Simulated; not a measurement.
# C₄H₃FeO₄P: one molecule under many settings

How do the results and run time of C₄H₃FeO₄P respond when the settings are drawn wide?

Computed with an electronic-structure code, Gaussian basis. Level: the settings change from run to run.

1 further run of the same task is left out (it didn't finish).

## Step 1: The relaxed structure

The geometry comes from an earlier relaxation with PBE0-D4 in a triple-zeta def2 set; it is a stationary point, not always the lowest conformer.

13 atoms, charge 0, spin multiplicity 1.

Atoms are counted from 1 here; the program's logs count them from 0.

Bond lengths: O1–C2 1.143 Å, C2–Fe3 1.781 Å, Fe3–P4 2.203 Å, Fe3–C5 1.781 Å, Fe3–C7 1.781 Å, Fe3–C9 1.774 Å, P4–H11 1.410 Å, P4–H12 1.410 Å, P4–H13 1.410 Å, C5–O6 1.143 Å, C7–O8 1.143 Å, C9–O10 1.138 Å. Angles: O1–C2–Fe3 179.9°, C2–Fe3–P4 89.0°, C2–Fe3–C5 120.1°, C2–Fe3–C7 119.9°, C2–Fe3–C9 91.0°, P4–Fe3–C5 89.0°, P4–Fe3–C7 89.0°, P4–Fe3–C9 179.9°, C5–Fe3–C7 119.9°, C5–Fe3–C9 91.0°, C7–Fe3–C9 91.0°, Fe3–P4–H11 119.1°, Fe3–P4–H12 119.1°, Fe3–P4–H13 119.1°, H11–P4–H12 98.3°, H11–P4–H13 98.3°, H12–P4–H13 98.3°, Fe3–C5–O6 179.9° and more.

As a file:

```xyz
13
charge 0, multiplicity 1
O     0.4490   -0.0950    2.9216
C     0.4238    0.0619    1.7895
Fe    0.3869    0.3066    0.0256
P    -1.3373   -1.0595   -0.0883
C    -0.6260    1.5931   -0.6755
O    -1.2750    2.4197   -1.1255
C     1.2913   -0.7938   -1.0438
O     1.8728   -1.4990   -1.7304
C     1.7747    1.4078    0.1188
O     2.6647    2.1143    0.1789
H    -2.5254   -0.7239    0.5935
H    -1.1986   -2.3813    0.3833
H    -1.9009   -1.3509   -1.3477
```

## Step 2: B97/def2-TZVPP

Options: unrestricted orbitals, atoms shaken by 0.15 Å.

in.yaml

```yaml
crystal:
  periodic: [false, false, false]
  atoms:
    - {symbol: O, position_ang: [0.477557, -0.018600, 3.059596]}
    - {symbol: C, position_ang: [0.305605, 0.070110, 1.655845]}
    - {symbol: Fe, position_ang: [0.269600, 0.661237, 0.084344]}
    - {symbol: P, position_ang: [-1.368358, -1.018612, -0.039175]}
    - {symbol: C, position_ang: [-0.553368, 1.496270, -0.391857]}
    - {symbol: O, position_ang: [-1.156465, 2.432609, -1.442068]}
    - {symbol: C, position_ang: [1.372034, -0.644354, -1.050141]}
    - {symbol: O, position_ang: [1.600920, -1.465628, -1.633903]}
    - {symbol: C, position_ang: [1.873805, 1.607404, -0.041645]}
    - {symbol: O, position_ang: [2.378764, 2.174389, 0.228353]}
    - {symbol: H, position_ang: [-2.631745, -0.835357, 0.529682]}
    - {symbol: H, position_ang: [-1.089309, -2.076530, 0.491537]}
    - {symbol: H, position_ang: [-1.944428, -1.642851, -1.157264]}
basis:
  gaussian: {orbitals: def2-TZVPP}
magnetization: {spin_polarized: true, initial_magnetization: 0}
hamiltonian: {xc: {name: B97}}
output: {forces: true}
```

On the command line:

```
> dft run in.yaml --threads 4 --pin off --events-out ev --progress --plain --max-ram 66560MiB --backend cuda --devices 0, --max-vram 37GiB
```

The log of the run, shortened:

```text
Functional definition: B97
  name "B97"
  cite "Becke, J. Chem. Phys. 107, 8554 (1997) doi:10.1063/1.475007"
[...]
      + integral(e_c_pw_opposite_spin*poly(b97_u_opposite, cos0, cos1, cos2))
2328 factors; their error is unknown
[...]
mean field -56031.16533552 eV, -2059.1073467924 hartree, gradient 1.6e-5 eV, S^2 0.000000; 2 other end points of the search recorded, 0 dependent functions left out
[...]
reference -56031.16536412 eV, -2059.1073478433 hartree; 50, 50 occupied and 346, 346 virtual orbitals, 2328 factors
Total energy: -56031.16536412 eV, -2059.1073478433 hartree
Atom 0 at     0.477557    -0.018600     3.059596 Å, force    -1.960635     0.552583   -10.811381 eV/Å
Atom 1 at     0.305605     0.070110     1.655845 Å, force     3.044217    -0.773143    15.307971 eV/Å
Atom 2 at     0.269600     0.661237     0.084344 Å, force    18.575592   -25.671053     6.884317 eV/Å
Atom 3 at    -1.368358    -1.018612    -0.039175 Å, force    -2.002422     5.656880    -3.147138 eV/Å
Atom 4 at    -0.553368     1.496270    -0.391857 Å, force   -22.193923    27.742842   -18.262325 eV/Å
Atom 5 at    -1.156465     2.432609    -1.442068 Å, force     2.342878    -4.848936     5.840151 eV/Å
Atom 6 at     1.372034    -0.644354    -1.050141 Å, force    -4.800714    12.833929     9.877260 eV/Å
Atom 7 at     1.600920    -1.465628    -1.633903 Å, force     4.225142   -13.294090    -9.832586 eV/Å
Atom 8 at     1.873805     1.607404    -0.041645 Å, force   -84.378926   -90.643952   -42.263657 eV/Å
Atom 9 at     2.378764     2.174389     0.228353 Å, force    85.038258    93.438266    43.457559 eV/Å
Atom 10 at    -2.631745    -0.835357     0.529682 Å, force    -0.007209     0.409941     0.428637 eV/Å
Atom 11 at    -1.089309    -2.076530     0.491537 Å, force     1.892832    -5.668946     3.217254 eV/Å
Atom 12 at    -1.944428    -1.642851    -1.157264 Å, force     0.224911     0.265679    -0.696064 eV/Å
Dipole moment:     0.578193    -1.061024    -0.352995 e Å
```

Run time: 7 s. Hardware: 1 × H100 (card shared with other runs) with 4 threads of AMD EPYC 7R13, shared host; peak host memory 1.3 GiB.

Largest force 133.607 eV/Å, dipole 6.05 D, ⟨S²⟩ 0.000.

## Step 3: B2GP-PLYP/def2-TZVP

Options: atoms shaken by 0.03 Å.

in.yaml

```yaml
crystal:
  periodic: [false, false, false]
  atoms:
    - {symbol: O, position_ang: [0.490047, -0.120806, 2.907664]}
    - {symbol: C, position_ang: [0.384196, 0.069933, 1.785273]}
    - {symbol: Fe, position_ang: [0.371371, 0.278122, -0.023891]}
    - {symbol: P, position_ang: [-1.376369, -1.076886, -0.066590]}
    - {symbol: C, position_ang: [-0.678976, 1.534583, -0.744584]}
    - {symbol: O, position_ang: [-1.277890, 2.415050, -1.128024]}
    - {symbol: C, position_ang: [1.310511, -0.791990, -1.035918]}
    - {symbol: O, position_ang: [1.887773, -1.494721, -1.701696]}
    - {symbol: C, position_ang: [1.759067, 1.363963, 0.148178]}
    - {symbol: O, position_ang: [2.641693, 2.139848, 0.181664]}
    - {symbol: H, position_ang: [-2.493789, -0.724061, 0.614821]}
    - {symbol: H, position_ang: [-1.178149, -2.378078, 0.396111]}
    - {symbol: H, position_ang: [-1.932624, -1.380576, -1.324460]}
basis:
  gaussian: {orbitals: def2-TZVP}
hamiltonian: {xc: {name: B2GP-PLYP}}
output: {forces: true}
```

The command is unchanged.

The log of the run, shortened:

```text
Functional definition: B2GP-PLYP
  name "B2GP-PLYP"
  cite "Karton, Tarnopolsky, Lamère, Schatz & Martin, J. Phys. Chem. A 112, 12868 (2008) doi:10.1021/jp801805p"
  cite "Becke, Phys. Rev. A 38, 3098 (1988) doi:10.1103/PhysRevA.38.3098"
  cite "Lee, Yang & Parr, Phys. Rev. B 37, 785 (1988) doi:10.1103/PhysRevB.37.785"
[...]
2418 factors; integrals over basis functions are off by at most 1.2e-3 eV
[...]
mean field -56016.15107027 eV, -2058.5555827217 hartree, gradient 5.8e-6 eV, S^2 0.000000; 2 other end points of the search recorded, 0 dependent functions left out; unrestricted orbitals would lower it
18 core orbitals not correlated: weight in the atoms' cores, before any rotation towards them, 1.000 or more for the frozen orbitals, at most 0.000 for the correlated occupied ones
[...]
Atom 3 at    -1.376369    -1.076886    -0.066590 Å, force     2.008869     0.247036    -1.102329 eV/Å
Atom 4 at    -0.678976     1.534583    -0.744584 Å, force     1.396309    -1.084779     0.929014 eV/Å
Atom 5 at    -1.277890     2.415050    -1.128024 Å, force    -1.317899     1.592529    -0.954115 eV/Å
Atom 6 at     1.310511    -0.791990    -1.035918 Å, force    -1.345010     0.895655     1.032873 eV/Å
Atom 7 at     1.887773    -1.494721    -1.701696 Å, force     1.723340    -1.766251    -1.750501 eV/Å
Atom 8 at     1.759067     1.363963     0.148178 Å, force     0.426326     1.176249    -0.922228 eV/Å
Atom 9 at     2.641693     2.139848     0.181664 Å, force    -1.661272    -1.751861     0.252552 eV/Å
Atom 10 at    -2.493789    -0.724061     0.614821 Å, force    -0.923242     0.289448     0.600493 eV/Å
Atom 11 at    -1.178149    -2.378078     0.396111 Å, force    -0.084931    -0.138540     0.134890 eV/Å
Atom 12 at    -1.932624    -1.380576    -1.324460 Å, force    -0.023976     0.051467     0.156383 eV/Å
Dipole moment:    -0.770704    -0.587762     0.059453 e Å
```

Wall time 6.5 s (1 × H100 (card shared with other runs) with 4 threads of AMD EPYC 7R13, shared host); peak host memory 2.2 GiB.

Largest force 3.026 eV/Å, dipole 4.66 D.

## Step 4: PBE0/6-31G*

Set apart from the defaults: high accuracy.

in.yaml

```yaml
crystal:
  periodic: [false, false, false]
  atoms:
    - {symbol: O, position_ang: [0.448972, -0.095033, 2.921562]}
    - {symbol: C, position_ang: [0.423838, 0.061908, 1.789462]}
    - {symbol: Fe, position_ang: [0.386870, 0.306624, 0.025601]}
    - {symbol: P, position_ang: [-1.337348, -1.059536, -0.088256]}
    - {symbol: C, position_ang: [-0.625974, 1.593137, -0.675484]}
    - {symbol: O, position_ang: [-1.275012, 2.419665, -1.125490]}
    - {symbol: C, position_ang: [1.291270, -0.793828, -1.043764]}
    - {symbol: O, position_ang: [1.872771, -1.498983, -1.730411]}
    - {symbol: C, position_ang: [1.774677, 1.407826, 0.118822]}
    - {symbol: O, position_ang: [2.664729, 2.114329, 0.178869]}
    - {symbol: H, position_ang: [-2.525358, -0.723929, 0.593507]}
    - {symbol: H, position_ang: [-1.198557, -2.381321, 0.383316]}
    - {symbol: H, position_ang: [-1.900888, -1.350871, -1.347746]}
basis:
  gaussian: {orbitals: "6-31G*"}
hamiltonian: {xc: {name: PBE0}}
accuracy: high
```

On the command line:

```
> dft run in.yaml --threads 4 --pin off --events-out ev --progress --plain --max-ram 66560MiB --backend cpu
```

The log of the run:

```text
Functional definition: PBE0
  name "PBE0"
  cite "Adamo & Barone, J. Chem. Phys. 110, 6158 (1999) doi:10.1063/1.478522"
  cite "Perdew, Burke & Ernzerhof, Phys. Rev. Lett. 77, 3865 (1996) doi:10.1103/PhysRevLett.77.3865"
  parent pbe
  parameter a = 0.25
  parameter kappa = 0.804
  parameter beta = 0.06672455060314922
  exchange = (1 - a)*pbe_x(kappa = kappa, mu = beta*pi^2/3) + a*exact_x
  correlation = pbe_c(beta = beta)
3928 factors; integrals over basis functions are off by at most 2.3e-8 eV
mean field evaluation 1: about -56023.0862 eV, gradient 8.6e1 eV
mean field evaluation 2: about -55810.1040 eV, gradient 3.3e2 eV
mean field evaluation 4: about -56016.3137 eV, gradient 1.2e2 eV
mean field evaluation 8: about -56034.1490 eV, gradient 9.3e-2 eV
mean field -56034.14901663 eV, -2059.2169950508 hartree, gradient 1.4e-8 eV, S^2 0.000000; 0 other end points of the search recorded, 0 dependent functions left out
reference -56034.14902180 eV, -2059.2169952407 hartree; 50, 50 occupied and 131, 131 virtual orbitals, 3928 factors
Total energy: -56034.14902180 eV, -2059.2169952407 hartree
```

It took 13 s on 4 threads of AMD EPYC 7R13, shared host; peak memory 1.3 GiB.

## Step 5: wB97M-V/def2-TZVP

Options: coordinates scaled by 0.92.

in.yaml

```yaml
crystal:
  periodic: [false, false, false]
  atoms:
    - {symbol: O, position_ang: [0.413054, -0.087430, 2.687837]}
    - {symbol: C, position_ang: [0.389931, 0.056955, 1.646305]}
    - {symbol: Fe, position_ang: [0.355920, 0.282094, 0.023553]}
    - {symbol: P, position_ang: [-1.230360, -0.974773, -0.081195]}
    - {symbol: C, position_ang: [-0.575896, 1.465686, -0.621445]}
    - {symbol: O, position_ang: [-1.173011, 2.226092, -1.035450]}
    - {symbol: C, position_ang: [1.187968, -0.730322, -0.960263]}
    - {symbol: O, position_ang: [1.722950, -1.379064, -1.591978]}
    - {symbol: C, position_ang: [1.632703, 1.295200, 0.109317]}
    - {symbol: O, position_ang: [2.451551, 1.945183, 0.164560]}
    - {symbol: H, position_ang: [-2.323329, -0.666014, 0.546027]}
    - {symbol: H, position_ang: [-1.102673, -2.190815, 0.352651]}
    - {symbol: H, position_ang: [-1.748817, -1.242801, -1.239926]}
basis:
  gaussian: {orbitals: def2-TZVP}
hamiltonian: {xc: {name: wB97M-V}}
```

On the command line:

```
> dft run in.yaml --threads 4 --pin off --events-out ev --progress --plain --max-ram 66560MiB --backend cuda --devices 0, --max-vram 37GiB
```

The log of the run, shortened:

```text
Functional definition: wB97M-V
  name "wB97M-V"
  cite "Mardirossian & Head-Gordon, J. Chem. Phys. 144, 214110 (2016) doi:10.1063/1.4952647"
  cite "Becke, J. Chem. Phys. 107, 8554 (1997) doi:10.1063/1.475007"
  cite "Vydrov & Van Voorhis, J. Chem. Phys. 133, 244103 (2010) doi:10.1063/1.3521275"
  # Of w^i u^j: cxij and so on, Table III.
[...]
  gx(w, u) = 1 - cx + cx01*u + cx10*w
  gss(w, u) = css00 + css04*u^4 + css10*w + css20*w^2 + css43*w^4*u^3
  gos(w, u) = cos00 + cos10*w + (cos20 + cos21*u)*w^2 + (cos60 + cos61*u)*w^6
[...]
      + integral(e_c_pw_mod_opposite_spin*gos(b97_w_opposite, b97_u_opposite)) + vv10(b, c)
2217 factors; their error is unknown
442 factors; integrals over basis functions are off by at most 8.0e-6 eV
[...]
mean field -56057.67663730 eV, -2060.0816191627 hartree, gradient 2.9e-5 eV, S^2 0.000000; 0 other end points of the search recorded, 0 dependent functions left out
reference -56057.67668730 eV, -2060.0816210002 hartree; 50, 50 occupied and 298, 298 virtual orbitals, 2217 factors
Total energy: -56057.67668730 eV, -2060.0816210002 hartree
```

Wall time 3.4 s (1 × H100 (card shared with other runs) with 4 threads of AMD EPYC 7R13, shared host); peak host memory 1 GiB.

## Step 6: HSE06/def2-SVPD

This run has high accuracy.

in.yaml

```yaml
crystal:
  periodic: [false, false, false]
  atoms:
    - {symbol: O, position_ang: [0.448972, -0.095033, 2.921562]}
    - {symbol: C, position_ang: [0.423838, 0.061908, 1.789462]}
    - {symbol: Fe, position_ang: [0.386870, 0.306624, 0.025601]}
    - {symbol: P, position_ang: [-1.337348, -1.059536, -0.088256]}
    - {symbol: C, position_ang: [-0.625974, 1.593137, -0.675484]}
    - {symbol: O, position_ang: [-1.275012, 2.419665, -1.125490]}
    - {symbol: C, position_ang: [1.291270, -0.793828, -1.043764]}
    - {symbol: O, position_ang: [1.872771, -1.498983, -1.730411]}
    - {symbol: C, position_ang: [1.774677, 1.407826, 0.118822]}
    - {symbol: O, position_ang: [2.664729, 2.114329, 0.178869]}
    - {symbol: H, position_ang: [-2.525358, -0.723929, 0.593507]}
    - {symbol: H, position_ang: [-1.198557, -2.381321, 0.383316]}
    - {symbol: H, position_ang: [-1.900888, -1.350871, -1.347746]}
basis:
  gaussian: {orbitals: def2-SVPD}
hamiltonian: {xc: {name: HSE06}}
accuracy: high
output: {forces: true}
```

On the command line:

```
> dft run in.yaml --threads 4 --pin off --events-out ev --progress --plain --max-ram 66560MiB --backend cpu
```

The log of the run, shortened:

```text
Functional definition: HSE06
  name "HSE06"
  cite "Heyd, Scuseria & Ernzerhof, J. Chem. Phys. 118, 8207 (2003) doi:10.1063/1.1564060"
  cite "Krukau, Vydrov, Izmaylov & Scuseria, J. Chem. Phys. 125, 224106 (2006) doi:10.1063/1.2404663"
  cite "Heyd & Scuseria, J. Chem. Phys. 120, 7274 (2004) doi:10.1063/1.1668634"
  cite "Ernzerhof & Perdew, J. Chem. Phys. 109, 3313 (1998) doi:10.1063/1.476928"
  cite "Perdew, Burke & Ernzerhof, Phys. Rev. Lett. 77, 3865 (1996) doi:10.1103/PhysRevLett.77.3865"
  parent pbe
[...]
  # The whole range is PBE's own exchange, as in plane waves. The composition of these papers is wPBEh.
[...]
5146 factors; integrals over basis functions are off by at most 8.1e-9 eV
210 factors; integrals over basis functions are off by at most 1.5e-9 eV
[...]
Atom 3 at    -1.337348    -1.059536    -0.088256 Å, force     0.033178     0.026363     0.001918 eV/Å
Atom 4 at    -0.625974     1.593137    -0.675484 Å, force     0.325428    -0.422035     0.228094 eV/Å
Atom 5 at    -1.275012     2.419665    -1.125490 Å, force    -0.367086     0.480360    -0.257914 eV/Å
Atom 6 at     1.291270    -0.793828    -1.043764 Å, force    -0.298750     0.354420     0.348360 eV/Å
Atom 7 at     1.872771    -1.498983    -1.730411 Å, force     0.340720    -0.400683    -0.394553 eV/Å
Atom 8 at     1.774677     1.407826     0.118822 Å, force    -0.467027    -0.370804    -0.031507 eV/Å
Atom 9 at     2.664729     2.114329     0.178869 Å, force     0.541529     0.429557     0.036220 eV/Å
Atom 10 at    -2.525358    -0.723929     0.593507 Å, force    -0.163846     0.061579     0.103422 eV/Å
Atom 11 at    -1.198557    -2.381321     0.383316 Å, force     0.035378    -0.187425     0.071555 eV/Å
Atom 12 at    -1.900888    -1.350871    -1.347746 Å, force    -0.070274    -0.032254    -0.188463 eV/Å
Dipole moment:    -0.619380    -0.490767    -0.040927 e Å
```

It took 34 s on 4 threads of AMD EPYC 7R13, shared host; peak memory 2.7 GiB.

Largest force 0.692 eV/Å, dipole 3.80 D.

[end of part 1 of 2]
